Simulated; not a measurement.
# PbC7: the cost of one run

Program: an electronic-structure code. Level of theory: DFT r2SCAN, scalar-relativistic, plane waves, PAW. These are calculated values, not measurements.

1 further run of the same task is left out (set aside as unsound or not needed). Runs told in other sessions of the task aren't counted.

**1. The system as given**

Symmetry: P-43m, No. 215, cubic system. Conventional cell: a = 5.468 Å, b = 5.468 Å, c = 5.468 Å, α = 90.00°, β = 90.00°, γ = 90.00°. Around Si (site symmetry 3m) lie 3 Si at 2.36 Å and 1 Ge at 2.39 Å. Around Si (site symmetry -42m) lie 4 Si at 2.36 Å. Around Ge (site symmetry -43m) lie 4 Si at 2.39 Å.

Structure file:

```
CELL_PARAMETERS angstrom
5.46797 0.00000 0.00000
0.00000 5.46797 0.00000
0.00000 0.00000 5.46797
ATOMIC_POSITIONS crystal
Si 0.25243 0.25243 0.25243
Si 0.00000 0.50000 0.50000
Si 0.50000 0.50000 0.00000
Si 0.50000 0.00000 0.50000
Si 0.74757 0.25243 0.74757
Si 0.74757 0.74757 0.25243
Si 0.25243 0.74757 0.74757
Ge 0.00000 0.00000 0.00000
```

It goes back to an entry of the Materials Project, which need not be the stable form.

This cell was relaxed beforehand with the same method: volume 20.44 Å³/atom, gap on the mesh 0.59 eV.

**2. Swap Ge → Pb, Si → C**

The start of PbC7: fractional positions of relaxed Si7Ge, cell scaled by 0.837, a guess from tabulated radii.

**3. Probe: one point at the start (PbC7)**

Input file input.yaml:

```yaml
crystal:
  lattice:
    - [4.5756870033, 0.0, 0.0]
    - [0.0, 4.5756870033, 0.0]
    - [0.0, 0.0, 4.5756870033]
  atoms:
    - { symbol: C, position: [0.2524307582, 0.2524307582, 0.2524307582] }
    - { symbol: C, position: [0.0, 0.5, 0.5] }
    - { symbol: C, position: [0.5, 0.5, 0.0] }
    - { symbol: C, position: [0.5, 0.0, 0.5] }
    - { symbol: C, position: [0.7475692418, 0.2524307582, 0.7475692418] }
    - { symbol: C, position: [0.7475692418, 0.7475692418, 0.2524307582] }
    - { symbol: C, position: [0.2524307582, 0.7475692418, 0.7475692418] }
    - { symbol: Pb, position: [0.0, 0.0, 0.0] }
basis:
  ecutwfc: 500
kpoints:
  mp_grid: { grid: [4, 4, 4] }
hamiltonian:
  xc: r2scan
scf:
  occupations: { method: gaussian, width: 0.1 }
output:
  forces: true
  stress: true
  eigenvalues: true
```

Launch:

```sh
$ dft run input.yaml --threads 2 --pin off --max-ram 5120MiB --backend cpu --events-out ev --progress --plain --runs-dir out
```

**Question.** How long does this run take on 2 threads of Intel Xeon at 2.50GHz (Skylake/Cascade Lake), shared host, and how much memory does it need?

About 8.3 s, with a peak of 0.53 GiB.
